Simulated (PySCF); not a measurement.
# C4H9NO2: NMR shifts at several levels of theory

Aim: compute the NMR shifts of C4H9NO2 (`CCCC[N+](=O)[O-]`) at several levels, and see how far they spread and what each costs.

The runs use PySCF 2.14.0, with density-fitted response routines of our own; the level of theory stands in each step. All values are computed, except where a source is named. Atoms count from 0, in the outputs and in this text.

**The experiment to reproduce.**

Pretsch, Buehlmann, Badertscher, Structure Determination of Organic Compounds, 4th ed. (2009) reports, for a solution: 1H shift of H14, H15 against TMS 4.47 ppm; 1H shift of H12, H13 against TMS 2.07 ppm; 1H shift of H10, H11 against TMS 1.5 ppm; 1H shift of H7, H8, H9 against TMS 1.07 ppm.

How close the calculation comes is told below.

## 1. The molecule as given

16 atoms, charge 0, multiplicity 1; geometry from: GFN2-xTB.

Bonds of the start (Å): C0–C1 1.52, C1–C2 1.53, C2–C3 1.53, C3–N4 1.47, N4–O5 1.21, N4–O6 1.21, C0–H7 1.09, C0–H8 1.09, C0–H9 1.09, C1–H10 1.09, C1–H11 1.09, C2–H12 1.09, C2–H13 1.09, C3–H14 1.09, C3–H15 1.09.

## 2. Optimising the geometry at PBE0-D3(BJ)/def2-SVP

The job: settings as JSON, then the geometry in Å.

```
{"job": {"xc": "PBE0", "basis": "def2-SVP", "d3": "d3bj", "grid": 1, "kind": "geom"}, "charge": 0, "multiplicity": 1}
C     -1.679432     0.525473     0.585133
C     -0.838790    -0.737736     0.434485
C      0.065304    -0.720971    -0.799790
C      1.060698     0.440088    -0.805495
N      1.937356     0.352512     0.376539
O      1.912545     1.273923     1.155954
O      2.620036    -0.636502     0.484681
H     -2.214939     0.742365    -0.336926
H     -1.063895     1.382771     0.845320
H     -2.408502     0.391674     1.379748
H     -0.232867    -0.878810     1.332015
H     -1.501617    -1.601438     0.351534
H      0.627203    -1.656005    -0.844442
H     -0.545808    -0.647230    -1.700925
H      0.558553     1.407156    -0.777836
H      1.696557     0.371675    -1.691404
```

Command:

```console
$ OMP_NUM_THREADS=1 python probes_run.py task.json out
```

This one command runs all jobs of the session in turn.

Standard output:

```text
step   0  E = -362.29144548  max force = 0.013345
step   1  E = -362.29298886  max force = 0.002003
step   2  E = -362.29301629  max force = 0.001226
step   3  E = -362.29300435  max force = 0.001690
step   4  E = -362.29302268  max force = 0.000586
step   5  E = -362.29302544  max force = 0.001016
step   6  E = -362.29302789  max force = 0.000383
optimisation converged
```

Run time: 57 s. Hardware: 1 thread of Intel Xeon 6975P-C, shared host; peak memory 0.63 GiB.

Step by step:

| step | energy from step 0 (eV) | largest force component (eV/Å) |
| --- | --- | --- |
| 0 | 0.0000 | 0.6862 |
| 1 | -0.0420 | 0.1030 |
| 2 | -0.0427 | 0.0630 |
| 3 | -0.0424 | 0.0869 |
| 4 | -0.0429 | 0.0301 |
| 5 | -0.0430 | 0.0522 |
| 6 | -0.0431 | 0.0197 |

Close pairs (by a distance rule), those that changed most:

| bond | before (Å) | after (Å) | change (Å) |
| --- | --- | --- | --- |
| C3–N4 | 1.474 | 1.496 | +0.021 |
| C0–H7 | 1.088 | 1.102 | +0.014 |
| C0–H8 | 1.087 | 1.101 | +0.014 |
| C0–H9 | 1.087 | 1.100 | +0.013 |
| C2–H13 | 1.091 | 1.103 | +0.012 |
| C1–H10 | 1.092 | 1.104 | +0.012 |
| C2–C3 | 1.529 | 1.519 | -0.011 |
| C1–H11 | 1.092 | 1.102 | +0.010 |

The end geometry stands in the next job.

| at the end point | value |
| --- | --- |
| point group (found at 0.08 Å tolerance) | C1 |
| rotational constants (GHz, main isotopes) | 4.228, 1.853, 1.607 |
| dipole moment (D) | 3.52 |

## 3. Shielding tensors: PBE/pcSseg-1

The job: settings as JSON, then the geometry in Å.

```
{"job": {"kind": "nmr", "xc": "PBE", "basis": "pcSseg-1", "pop": false}, "charge": 0, "multiplicity": 1}
C     -1.693202     0.509196     0.649225
C     -0.895562    -0.767712     0.430769
C      0.045140    -0.734275    -0.770487
C      1.056816     0.397950    -0.747387
N      1.877377     0.335303     0.501570
O      1.820907     1.276812     1.258351
O      2.529354    -0.668517     0.672389
H     -2.255007     0.794404    -0.255494
H     -1.042184     1.352773     0.926295
H     -2.420451     0.383728     1.464952
H     -0.310851    -0.999297     1.338379
H     -1.581030    -1.620876     0.299278
H      0.592975    -1.686385    -0.842778
H     -0.532946    -0.626458    -1.704221
H      0.596163     1.392137    -0.757471
H      1.770254     0.310498    -1.578714
```

Method: GIAO PBE/pcSseg-1 NMR shielding, non-relativistic, gas phase.

Standard output:

```text
coarse grid: 13160 points
cycle   1  E = -362.1251399121  dE =  9.924e-01  |g| = 1.253e+00  |ddm| = 3.520e+00
cycle   2  E = -361.1335006340  dE =  9.916e-01  |g| = 2.725e+00  |ddm| = 2.381e+00
cycle   3  E = -362.4066996291  dE = -1.273e+00  |g| = 2.257e-01  |ddm| = 1.680e+00
cycle   4  E = -362.4107124238  dE = -4.013e-03  |g| = 1.989e-01  |ddm| = 3.090e-01
cycle   5  E = -362.4149510817  dE = -4.239e-03  |g| = 1.483e-01  |ddm| = 1.991e-01
cycle   6  E = -362.4192066705  dE = -4.256e-03  |g| = 2.326e-02  |ddm| = 1.056e-01
cycle   7  E = -362.4193163483  dE = -1.097e-04  |g| = 4.064e-03  |ddm| = 2.053e-02
cycle   8  E = -362.4193198857  dE = -3.537e-06  |g| = 7.175e-04  |ddm| = 4.585e-03
final grid: 126592 points
cycle   9  E = -362.5044683046  dE = -9.951e-06  |g| = 2.270e-02  |ddm| = 4.570e-02
cycle  10  E = -362.5040911762  dE =  3.771e-04  |g| = 5.025e-02  |ddm| = 4.576e-02
cycle  11  E = -362.5045626977  dE = -4.715e-04  |g| = 5.473e-03  |ddm| = 3.179e-02
cycle  12  E = -362.5045686428  dE = -5.945e-06  |g| = 1.053e-03  |ddm| = 3.807e-03
cycle  13  E = -362.5045686050  dE =  3.778e-08  |g| = 1.190e-03  |ddm| = 1.438e-03
cycle  14  E = -362.5045688857  dE = -2.807e-07  |g| = 1.078e-04  |ddm| = 8.145e-04
cycle  15  E = -362.5045688880  dE = -2.241e-09  |g| = 3.278e-05  |ddm| = 1.070e-04
cycle  16  E = -362.5045688882  dE = -2.453e-10  |g| = 8.369e-06  |ddm| = 2.984e-05
converged SCF energy = -362.5045688882

GIAO shielding tensors (ppm)
atom      isotropic    diamagn.    paramagn.     s11        s22        s33       span
  0 C      167.628     247.656     -80.028    153.680    167.136    182.067     28.387
  1 C      158.557     247.427     -88.871    148.840    159.323    167.507     18.667
  2 C      146.870     248.019    -101.149    140.576    144.693    155.342     14.766
  3 C      104.826     250.122    -145.296     65.722     82.339    166.418    100.696
  4 N     -125.930     311.919    -437.849   -242.351   -177.614     42.175    284.526
  5 O     -346.800     398.490    -745.290   -732.913   -416.253    108.766    841.679
  6 O     -302.302     399.570    -701.872   -665.635   -414.198    172.927    838.562
  7 H       30.656      29.797       0.858     27.019     28.380     36.568      9.550
  8 H       29.778      30.771      -0.992     24.816     29.272     35.246     10.430
  9 H       30.051      28.238       1.813     25.876     27.373     36.905     11.029
 10 H       29.785      31.395      -1.610     25.872     29.002     34.481      8.609
 11 H       29.725      29.716       0.009     24.315     28.708     36.153     11.838
 12 H       28.748      30.272      -1.524     24.591     26.738     34.914     10.323
 13 H       29.789      30.641      -0.852     26.005     28.263     35.099      9.094
 14 H       26.871      31.416      -4.544     25.571     26.246     28.797      3.226
 15 H       27.062      28.918      -1.857     24.752     26.269     30.163      5.411
```

Wall time 23 s (1 thread of Intel Xeon 6975P-C, shared host); peak memory 0.92 GiB.

Shifts follow as δ = σ(reference) − σ, with reference shieldings (ppm) from runs at the same level and on the same kind of geometry: 1H TMS 31.20, 13C TMS 180.0, 15N NH3 265.1, 17O H2O 334.6. The references are single molecules in the gas phase, so shifts against H2O, NH3, PH3, H3PO4 or CFCl3 are not on the usual liquid scales and can be off by tens of ppm. Atoms listed in one row are averaged.

| atoms | environment | σ (ppm) | δ (ppm) | measured |
| --- | --- | --- | --- | --- |
| C3 | sp3 CH2 bonded to N | 104.8 | 75.2 | – |
| C2 | sp3 CH2 | 146.9 | 33.2 | – |
| C1 | sp3 CH2 | 158.6 | 21.5 | – |
| C0 | methyl carbon | 167.6 | 12.4 | – |
| H14, H15 | hydrogen on an sp3 CH2 bonded to N | 26.97 | 4.23 | 4.47 |
| H12, H13 | hydrogen on an sp3 CH2 | 29.27 | 1.93 | 2.07 |
| H10, H11 | hydrogen on an sp3 CH2 | 29.76 | 1.44 | 1.50 |
| H7, H8, H9 | hydrogen on a methyl carbon | 30.16 | 1.04 | 1.07 |
| N4 | nitro nitrogen | -125.9 | 391.0 | – |
| O5, O6 | oxygen bonded to N | -324.6 | 659.2 | – |

Sources of the measured values: solution, not stated per compound (mostly CDCl3 or CCl4); Pretsch, Buehlmann, Badertscher, Structure Determination of Organic Compounds, 4th ed. (2009), against TMS.

## 4. NMR shieldings: CAM-B3LYP/pcSseg-1

Same as in step 3 but for these lines:

```diff
@@ -1,2 +1,2 @@
-{"job": {"kind": "nmr", "xc": "PBE", "basis": "pcSseg-1", "pop": false}, "charge": 0, "multiplicity": 1}
+{"job": {"kind": "nmr", "xc": "CAM-B3LYP", "basis": "pcSseg-1", "pop": false}, "charge": 0, "multiplicity": 1}
 C     -1.693202     0.509196     0.649225
```

With the program's defaults for keys left out, this is: GIAO CAM-B3LYP/pcSseg-1 NMR shielding, non-relativistic, gas phase.

Standard output:

```text
coarse grid: 13160 points
cycle   1  E = -362.4077448224  dE =  1.301e+00  |g| = 1.221e+00  |ddm| = 3.441e+00
cycle   2  E = -362.0864200005  dE =  3.213e-01  |g| = 1.942e+00  |ddm| = 1.541e+00
cycle   3  E = -362.6758520886  dE = -5.894e-01  |g| = 7.877e-02  |ddm| = 9.133e-01
cycle   4  E = -362.6767959225  dE = -9.438e-04  |g| = 4.296e-02  |ddm| = 8.153e-02
cycle   5  E = -362.6772078979  dE = -4.120e-04  |g| = 8.397e-03  |ddm| = 3.453e-02
cycle   6  E = -362.6772215869  dE = -1.369e-05  |g| = 4.852e-03  |ddm| = 8.240e-03
cycle   7  E = -362.6772253194  dE = -3.732e-06  |g| = 2.224e-03  |ddm| = 4.031e-03
final grid: 126592 points
cycle   8  E = -362.7557016639  dE = -2.618e-05  |g| = 6.940e-03  |ddm| = 1.744e-02
cycle   9  E = -362.7556882418  dE =  1.342e-05  |g| = 1.135e-02  |ddm| = 1.088e-02
cycle  10  E = -362.7557106351  dE = -2.239e-05  |g| = 1.751e-03  |ddm| = 6.831e-03
cycle  11  E = -362.7557112086  dE = -5.735e-07  |g| = 3.258e-04  |ddm| = 1.202e-03
cycle  12  E = -362.7557112230  dE = -1.442e-08  |g| = 1.967e-04  |ddm| = 2.918e-04
cycle  13  E = -362.7557112297  dE = -6.714e-09  |g| = 1.939e-05  |ddm| = 1.120e-04
cycle  14  E = -362.7557112299  dE = -1.183e-10  |g| = 6.105e-06  |ddm| = 2.745e-05
converged SCF energy = -362.7557112299

GIAO shielding tensors (ppm)
atom      isotropic    diamagn.    paramagn.     s11        s22        s33       span
  0 C      170.308     246.744     -76.436    157.150    169.913    183.860     26.709
  1 C      162.959     246.465     -83.505    154.016    163.796    171.066     17.050
  2 C      151.701     247.178     -95.477    145.290    150.540    159.273     13.983
  3 C      106.216     249.204    -142.988     67.207     82.102    169.340    102.133
  4 N     -165.644     312.486    -478.130   -303.369   -249.131     55.567    358.935
  5 O     -368.197     399.109    -767.306   -772.985   -458.612    127.004    899.989
  6 O     -326.468     400.142    -726.609   -707.307   -455.989    183.893    891.200
  7 H       30.747      29.798       0.949     26.933     28.464     36.842      9.909
  8 H       29.939      30.783      -0.844     24.848     29.409     35.560     10.711
  9 H       30.157      28.274       1.884     25.791     27.365     37.317     11.527
 10 H       30.050      31.446      -1.396     26.021     29.154     34.974      8.953
 11 H       29.940      29.791       0.150     24.410     28.753     36.659     12.249
 12 H       28.935      30.325      -1.390     24.611     26.900     35.293     10.682
 13 H       30.044      30.719      -0.675     26.155     28.366     35.612      9.457
 14 H       27.086      31.318      -4.232     25.739     26.294     29.225      3.485
 15 H       27.277      28.876      -1.599     25.075     26.128     30.630      5.555
```

Wall time 25 s (1 thread of Intel Xeon 6975P-C, shared host); peak memory 1.1 GiB.

Key values: δ C3 76.2, C2 30.7, C1 19.5, C0 12.1, H14 4.15, H12 1.84 ppm (means over like atoms).

## 5. NMR shieldings: PBE0/STO-3G

Same as in step 4 but for these lines:

```diff
@@ -1,2 +1,2 @@
-{"job": {"kind": "nmr", "xc": "CAM-B3LYP", "basis": "pcSseg-1", "pop": false}, "charge": 0, "multiplicity": 1}
+{"job": {"kind": "nmr", "xc": "PBE0", "basis": "STO-3G", "pop": true}, "charge": 0, "multiplicity": 1}
 C     -1.693202     0.509196     0.649225
```

Method: GIAO PBE0/STO-3G NMR shielding, non-relativistic, gas phase.

Standard output:

```text
coarse grid: 13160 points
cycle   1  E = -357.6496341814  dE =  1.362e+00  |g| = 9.644e-01  |ddm| = 5.093e+00
cycle   2  E = -357.4576034191  dE =  1.920e-01  |g| = 1.297e+00  |ddm| = 2.697e+00
cycle   3  E = -357.9062692773  dE = -4.487e-01  |g| = 9.316e-02  |ddm| = 1.716e+00
cycle   4  E = -357.9083862813  dE = -2.117e-03  |g| = 4.198e-02  |ddm| = 1.784e-01
cycle   5  E = -357.9085646659  dE = -1.784e-04  |g| = 3.543e-02  |ddm| = 8.824e-02
cycle   6  E = -357.9089543100  dE = -3.896e-04  |g| = 2.677e-03  |ddm| = 4.519e-02
cycle   7  E = -357.9089561498  dE = -1.840e-06  |g| = 6.519e-04  |ddm| = 3.328e-03
final grid: 126592 points
cycle   8  E = -357.8715431635  dE =  1.424e-06  |g| = 8.502e-03  |ddm| = 2.038e-02
cycle   9  E = -357.8715293592  dE =  1.380e-05  |g| = 1.130e-02  |ddm| = 2.287e-02
cycle  10  E = -357.8715627154  dE = -3.336e-05  |g| = 6.979e-04  |ddm| = 1.295e-02
cycle  11  E = -357.8715628020  dE = -8.659e-08  |g| = 4.512e-04  |ddm| = 1.266e-03
cycle  12  E = -357.8715628654  dE = -6.342e-08  |g| = 3.497e-05  |ddm| = 5.889e-04
cycle  13  E = -357.8715628658  dE = -3.661e-10  |g| = 7.632e-06  |ddm| = 5.275e-05
converged SCF energy = -357.8715628658

GIAO shielding tensors (ppm)
atom      isotropic    diamagn.    paramagn.     s11        s22        s33       span
  0 C      216.396     243.737     -27.341    208.807    212.302    228.079     19.272
  1 C      210.437     242.749     -32.312    199.743    211.882    219.687     19.944
  2 C      205.877     243.270     -37.393    196.068    206.327    215.235     19.167
  3 C      177.329     246.136     -68.807    154.139    166.415    211.432     57.293
  4 N      101.104     316.901    -215.798     -7.949    132.013    179.247    187.196
  5 O     -266.143     385.265    -651.408   -753.858   -322.876    278.305   1032.163
  6 O     -252.928     384.645    -637.573   -747.303   -316.078    304.598   1051.901
  7 H       31.964      30.403       1.561     27.132     29.352     39.407     12.276
  8 H       31.779      31.557       0.222     25.802     30.905     38.631     12.829
  9 H       31.813      28.982       2.831     26.620     28.104     40.715     14.095
 10 H       32.208      31.599       0.609     27.062     30.496     39.068     12.006
 11 H       31.625      29.941       1.684     25.313     29.123     40.439     15.126
 12 H       30.646      30.542       0.103     25.004     28.037     38.896     13.892
 13 H       31.238      30.976       0.262     26.254     28.596     38.864     12.610
 14 H       28.832      31.988      -3.157     25.533     27.768     33.194      7.661
 15 H       28.901      30.193      -1.293     25.092     26.041     35.568     10.476
```

Wall time 3.7 s (1 thread of Intel Xeon 6975P-C, shared host); peak memory 0.41 GiB.

Key values: δ C3 57.4, C2 28.8, C1 24.3, C0 18.3, H14 3.74, H12 1.66 ppm (means over like atoms).

## 6. NMR shieldings: PBE0/6-31G

Same as in step 5 but for these lines:

```diff
@@ -1,2 +1,2 @@
-{"job": {"kind": "nmr", "xc": "PBE0", "basis": "STO-3G", "pop": true}, "charge": 0, "multiplicity": 1}
+{"job": {"kind": "nmr", "xc": "PBE0", "basis": "6-31G", "pop": true}, "charge": 0, "multiplicity": 1}
 C     -1.693202     0.509196     0.649225
```

Method: GIAO PBE0/6-31G NMR shielding, non-relativistic, gas phase.

Standard output:

```text
coarse grid: 13160 points
cycle   1  E = -362.1950094108  dE =  1.299e+00  |g| = 1.158e+00  |ddm| = 3.795e+00
cycle   2  E = -361.7091885593  dE =  4.858e-01  |g| = 2.001e+00  |ddm| = 2.992e+00
cycle   3  E = -362.4720389747  dE = -7.629e-01  |g| = 1.008e-01  |ddm| = 1.916e+00
cycle   4  E = -362.4736880774  dE = -1.649e-03  |g| = 6.541e-02  |ddm| = 1.537e-01
cycle   5  E = -362.4745683925  dE = -8.803e-04  |g| = 2.891e-02  |ddm| = 8.075e-02
cycle   6  E = -362.4747283383  dE = -1.599e-04  |g| = 6.792e-03  |ddm| = 2.944e-02
cycle   7  E = -362.4747377363  dE = -9.398e-06  |g| = 1.328e-03  |ddm| = 6.650e-03
final grid: 126592 points
cycle   8  E = -362.4159047008  dE = -1.463e-05  |g| = 1.292e-02  |ddm| = 2.880e-02
cycle   9  E = -362.4158509468  dE =  5.375e-05  |g| = 2.113e-02  |ddm| = 3.058e-02
cycle  10  E = -362.4159388656  dE = -8.792e-05  |g| = 2.431e-03  |ddm| = 1.951e-02
cycle  11  E = -362.4159399917  dE = -1.126e-06  |g| = 9.114e-04  |ddm| = 2.612e-03
cycle  12  E = -362.4159401560  dE = -1.643e-07  |g| = 1.757e-04  |ddm| = 9.417e-04
cycle  13  E = -362.4159401625  dE = -6.445e-09  |g| = 2.589e-05  |ddm| = 1.958e-04
cycle  14  E = -362.4159401627  dE = -1.855e-10  |g| = 9.079e-06  |ddm| = 4.840e-05
converged SCF energy = -362.4159401627

GIAO shielding tensors (ppm)
atom      isotropic    diamagn.    paramagn.     s11        s22        s33       span
  0 C      187.375     245.058     -57.683    175.190    187.253    199.682     24.492
  1 C      181.191     240.102     -58.911    171.689    182.527    189.355     17.666
  2 C      170.212     240.352     -70.141    163.967    169.007    177.660     13.693
  3 C      125.903     243.975    -118.072     88.161    101.939    187.609     99.448
  4 N     -130.526     317.129    -447.655   -262.346   -214.087     84.856    347.203
  5 O     -366.339     388.582    -754.921   -787.549   -457.261    145.793    933.343
  6 O     -324.843     390.110    -714.952   -717.853   -454.676    198.001    915.854
  7 H       31.800      28.921       2.879     27.886     29.582     37.930     10.045
  8 H       31.026      28.235       2.791     25.784     30.639     36.653     10.869
  9 H       31.426      28.667       2.759     26.903     28.662     38.713     11.810
 10 H       31.157      28.285       2.872     26.923     30.184     36.364      9.441
 11 H       31.042      29.154       1.888     25.374     29.743     38.007     12.634
 12 H       29.950      28.398       1.552     25.496     28.049     36.304     10.808
 13 H       31.038      28.898       2.140     26.953     29.336     36.825      9.872
 14 H       27.993      28.361      -0.367     26.362     27.419     30.199      3.837
 15 H       28.158      29.287      -1.129     25.242     27.411     31.821      6.579
```

Wall time 7.4 s (1 thread of Intel Xeon 6975P-C, shared host); peak memory 0.55 GiB.

In short: δ C3 73.6, C2 29.3, C1 18.3, C0 12.2, H14 4.54, H12 2.12 ppm (means over like atoms).

## 7. Nuclear shieldings: PBE0/6-31G*

Same as in step 6 but for these lines:

```diff
@@ -1,2 +1,2 @@
-{"job": {"kind": "nmr", "xc": "PBE0", "basis": "6-31G", "pop": true}, "charge": 0, "multiplicity": 1}
+{"job": {"kind": "nmr", "xc": "PBE0", "basis": "6-31G*", "pop": true}, "charge": 0, "multiplicity": 1}
 C     -1.693202     0.509196     0.649225
```

Method: GIAO PBE0/6-31G* NMR shielding, non-relativistic, gas phase.

Standard output:

```text
coarse grid: 13160 points
cycle   1  E = -362.3496920905  dE =  1.142e+00  |g| = 1.152e+00  |ddm| = 3.685e+00
cycle   2  E = -361.8830248830  dE =  4.667e-01  |g| = 2.029e+00  |ddm| = 1.939e+00
cycle   3  E = -362.5979325905  dE = -7.149e-01  |g| = 1.123e-01  |ddm| = 1.273e+00
cycle   4  E = -362.6000685828  dE = -2.136e-03  |g| = 6.806e-02  |ddm| = 1.589e-01
cycle   5  E = -362.6011021669  dE = -1.034e-03  |g| = 1.838e-02  |ddm| = 6.680e-02
cycle   6  E = -362.6011497227  dE = -4.756e-05  |g| = 1.057e-02  |ddm| = 2.069e-02
cycle   7  E = -362.6011715091  dE = -2.179e-05  |g| = 1.622e-03  |ddm| = 8.613e-03
cycle   8  E = -362.6011720213  dE = -5.122e-07  |g| = 3.343e-04  |ddm| = 1.726e-03
final grid: 126592 points
cycle   9  E = -362.5412245487  dE = -2.585e-05  |g| = 1.244e-02  |ddm| = 3.010e-02
cycle  10  E = -362.5411770232  dE =  4.753e-05  |g| = 2.040e-02  |ddm| = 2.392e-02
cycle  11  E = -362.5412563962  dE = -7.937e-05  |g| = 1.968e-03  |ddm| = 1.413e-02
cycle  12  E = -362.5412572338  dE = -8.376e-07  |g| = 3.227e-04  |ddm| = 1.648e-03
cycle  13  E = -362.5412572414  dE = -7.638e-09  |g| = 2.682e-04  |ddm| = 4.366e-04
cycle  14  E = -362.5412572552  dE = -1.379e-08  |g| = 5.187e-05  |ddm| = 2.324e-04
cycle  15  E = -362.5412572558  dE = -5.550e-10  |g| = 9.835e-06  |ddm| = 5.115e-05
converged SCF energy = -362.5412572558

GIAO shielding tensors (ppm)
atom      isotropic    diamagn.    paramagn.     s11        s22        s33       span
  0 C      182.410     247.210     -64.800    170.927    182.068    194.235     23.307
  1 C      176.024     242.586     -66.562    167.436    177.207    183.431     15.995
  2 C      166.008     243.524     -77.516    160.760    164.527    172.736     11.976
  3 C      124.598     247.012    -122.414     88.850    104.145    180.800     91.950
  4 N     -111.708     309.360    -421.068   -232.234   -182.385     79.494    311.728
  5 O     -292.492     395.624    -688.115   -662.514   -373.104    158.142    820.656
  6 O     -253.111     397.383    -650.494   -598.660   -370.508    209.834    808.495
  7 H       31.310      29.716       1.594     27.549     29.266     37.114      9.565
  8 H       30.527      29.985       0.542     25.480     30.150     35.950     10.470
  9 H       30.875      28.999       1.875     26.596     28.358     37.669     11.073
 10 H       30.476      29.933       0.543     26.490     29.742     35.194      8.704
 11 H       30.473      29.398       1.075     25.030     29.544     36.844     11.814
 12 H       29.527      29.331       0.196     25.240     27.655     35.684     10.445
 13 H       30.564      29.614       0.950     26.855     29.068     35.769      8.914
 14 H       27.739      29.968      -2.229     26.556     26.887     29.775      3.219
 15 H       28.002      28.630      -0.629     25.876     27.040     31.090      5.214
```

Run time: 9.6 s. Hardware: 1 thread of Intel Xeon 6975P-C, shared host; peak memory 0.69 GiB.

In short: δ C3 69.5, C2 28.1, C1 18.1, C0 11.7, H14 4.09, H12 1.92 ppm (means over like atoms).

(Part 1 of 2 ends here.)
